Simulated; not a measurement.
**Hs⁸⁺ in [Rn] 5f14: an all-electron calculation**

What are the levels of the hassium ion Hs8+, how large are its shells, and how does its energy divide?

Program: a radial shooting solver on a logarithmic mesh, Libxc functionals. Level of theory: Dirac Kohn-Sham, PW91, spin-unpolarised, spherical densities, finite nucleus. These are calculated values, not measurements, unless marked.

**1. The atom as given**

* element: hassium (Z = 108)
* charge: +8
* electrons: 100
* configuration: [Rn] 5f14
* nuclear rms radius: 5.9666 fm

Outer shells as boxes (Hund's rule):

Hs⁸⁺
```
[Rn] core
5f [↑↓][↑↓][↑↓][↑↓][↑↓][↑↓][↑↓]
```

In the logs a row gives level, spin channel, occupation and eigenvalue; Etot, Ekin, Encl (electron-nucleus), Eh (Hartree) and Exc are energies, all in hartree; err is the last residual, it the number of iterations.

**2. Self-consistent calculation**

The run's settings:

```text
Z 108
configuration [Rn] 5f14 7s0 6d0
relativity Dirac
functional pw91,pw91
spin unpolarised
j_filling energy
nucleus finite rms 5.9666 fm
c 137.035999084
```

The log of the run:

```text
1s1/2   1   2.0000       -6379.35130440
2s1/2   1   2.0000       -1276.37185549
2p1/2   1   2.0000       -1241.56444576
2p3/2   1   4.0000        -916.92786044
3s1/2   1   2.0000        -341.04113585
3p1/2   1   2.0000        -324.20051296
3p3/2   1   4.0000        -246.37579294
3d3/2   1   4.0000        -219.92576391
3d5/2   1   6.0000        -206.02008315
4s1/2   1   2.0000         -97.93064280
4p1/2   1   2.0000         -89.79843622
4p3/2   1   4.0000         -67.95925114
4d3/2   1   4.0000         -55.24317715
4d5/2   1   6.0000         -51.58096447
4f5/2   1   6.0000         -34.85180747
4f7/2   1   8.0000         -33.79148117
5s1/2   1   2.0000         -27.16000674
5p1/2   1   2.0000         -23.60982861
5p3/2   1   4.0000         -17.55182091
5d3/2   1   4.0000         -12.36865519
5d5/2   1   6.0000         -11.49325112
5f5/2   1   6.0000          -5.49949315
5f7/2   1   8.0000          -5.33051834
6s1/2   1   2.0000          -7.62737137
6p1/2   1   2.0000          -6.40256034
6p3/2   1   4.0000          -5.16980708
7s1/2   1   0.0000          -3.24888014
6d3/2   1   0.0000          -3.65816009
6d5/2   1   0.0000          -3.52331544
Etot -42850.40212644472
Ekin 58835.09820757822
Encl -116118.46322720838
Eh 15085.14932631457
Exc -652.1864331291324
err 1.7059438614098164e-08
it 14
```

**3. Orbitals and density**

Sizes of the orbitals, from the radial functions (bohr):

| level | occupation | energy (eV) | <r> | outermost maximum (interpolated) | 90 % within | nodes |
| --- | --- | --- | --- | --- | --- | --- |
| 1s1/2 | 2 | -173591 | 0.01052 | 0.00581 | 0.0199 | 0 |
| 2s1/2 | 2 | -34732 | 0.04319 | 0.0371 | 0.0695 | 1 |
| 2p1/2 | 2 | -33785 | 0.03386 | 0.0248 | 0.0589 | 0 |
| 2p3/2 | 4 | -24951 | 0.04654 | 0.0361 | 0.0759 | 0 |
| 3s1/2 | 2 | -9280.2 | 0.1139 | 0.106 | 0.169 | 2 |
| 3p1/2 | 2 | -8821.9 | 0.1056 | 0.0971 | 0.161 | 1 |
| 3p3/2 | 4 | -6704.2 | 0.1282 | 0.119 | 0.192 | 1 |
| 3d3/2 | 4 | -5984.5 | 0.1095 | 0.0903 | 0.171 | 0 |
| 3d5/2 | 6 | -5606.1 | 0.1158 | 0.0958 | 0.179 | 0 |
| 4s1/2 | 2 | -2664.8 | 0.2446 | 0.236 | 0.351 | 3 |
| 4p1/2 | 2 | -2443.5 | 0.2404 | 0.230 | 0.349 | 2 |
| 4p3/2 | 4 | -1849.3 | 0.2822 | 0.271 | 0.407 | 2 |
| 4d3/2 | 4 | -1503.2 | 0.2741 | 0.257 | 0.405 | 1 |
| 4d5/2 | 6 | -1403.6 | 0.2855 | 0.267 | 0.420 | 1 |
| 4f5/2 | 6 | -948.37 | 0.2654 | 0.220 | 0.405 | 0 |
| 4f7/2 | 8 | -919.51 | 0.2708 | 0.224 | 0.412 | 0 |
| 5s1/2 | 2 | -739.06 | 0.4881 | 0.472 | 0.687 | 4 |
| 5p1/2 | 2 | -642.46 | 0.4979 | 0.478 | 0.707 | 3 |
| 5p3/2 | 4 | -477.61 | 0.5821 | 0.556 | 0.825 | 3 |
| 5d3/2 | 4 | -336.57 | 0.6218 | 0.578 | 0.898 | 2 |
| 5d5/2 | 6 | -312.75 | 0.6481 | 0.601 | 0.936 | 2 |
| 6s1/2 | 2 | -207.55 | 1.013 | 0.952 | 1.42 | 5 |
| 6p1/2 | 2 | -174.22 | 1.083 | 1.01 | 1.53 | 4 |
| 5f5/2 | 6 | -149.65 | 0.7803 | 0.663 | 1.18 | 1 |
| 5f7/2 | 8 | -145.05 | 0.7984 | 0.676 | 1.21 | 1 |
| 6p3/2 | 4 | -140.68 | 1.279 | 1.19 | 1.80 | 4 |
| 6d3/2 | 0 | -99.544 | 1.528 | 1.39 | 2.18 | 3 |
| 6d5/2 | 0 | -95.874 | 1.586 | 1.45 | 2.26 | 3 |
| 7s1/2 | 0 | -88.407 | 2.017 | 1.95 | 2.78 | 6 |

The radial density on a logarithmic grid:

| r (bohr) | 4πr²ρ (e/bohr) |
| --- | --- |
| 0.000466 | 24.49 |
| 0.000724 | 41.09 |
| 0.00112 | 66.01 |
| 0.00176 | 101.0 |
| 0.00273 | 141.6 |
| 0.00424 | 177.0 |
| 0.00658 | 188.7 |
| 0.0103 | 170.6 |
| 0.0160 | 161.8 |
| 0.0248 | 200.4 |
| 0.0386 | 210.4 |
| 0.0604 | 179.6 |
| 0.0938 | 219.2 |
| 0.146 | 155.7 |
| 0.226 | 169.1 |
| 0.354 | 83.75 |
| 0.549 | 66.28 |
| 0.853 | 36.50 |
| 1.32 | 11.28 |
| 2.07 | 0.8215 |

Slater integrals of the outer shells (eV):

| integral | shells | value |
| --- | --- | --- |
| F0 | 6p3/2, 6p3/2 | 19.105 |
| F2 | 6p3/2, 6p3/2 | 10.583 |
| F0 | 6p3/2, 5f7/2 | 22.250 |
| F2 | 6p3/2, 5f7/2 | 9.083 |
| G2 | 6p3/2, 5f7/2 | 4.409 |
| G4 | 6p3/2, 5f7/2 | 3.532 |
| F0 | 6p3/2, 5f5/2 | 22.358 |
| F2 | 6p3/2, 5f5/2 | 8.950 |
| G2 | 6p3/2, 5f5/2 | 4.157 |
| G4 | 6p3/2, 5f5/2 | 3.362 |

X-ray form factor f at sin θ/λ (1/Å): 0.05: 99.40, 0.15: 94.94, 0.25: 87.40, 0.4: 74.40, 0.6: 59.88, 1: 42.77, 1.5: 31.32.

**4. Summary of results**

```
                        quantity                   value
                    total energy     -42850.4021 hartree
exchange-correlation share of it                  1.52 %
                            −T/E                  1.3730
          highest occupied level       6p3/2, -140.68 eV
    most extended occupied level  6p3/2, <r> = 1.28 bohr
 radius at density 0.001 e/bohr³               2.61 bohr
    maxima of the radial density                       5
         ionisation energy, NIST         160 (theory) eV
```

What this shows: The radial density shows 5 maxima for 6 occupied principal shells; where shells overlap, one shows as a shoulder or not at all. −T/E is 1.373: with relativity the kinetic term as defined here no longer equals −E. Minus the highest eigenvalue, 140.68 eV, is 88 % of the tabulated ionisation energy (160 eV); the potential of a semilocal functional falls off too fast, so its top eigenvalue is too shallow. 

Run time: the run behind this took 0.2 s of wall time on one thread (processor not recorded).
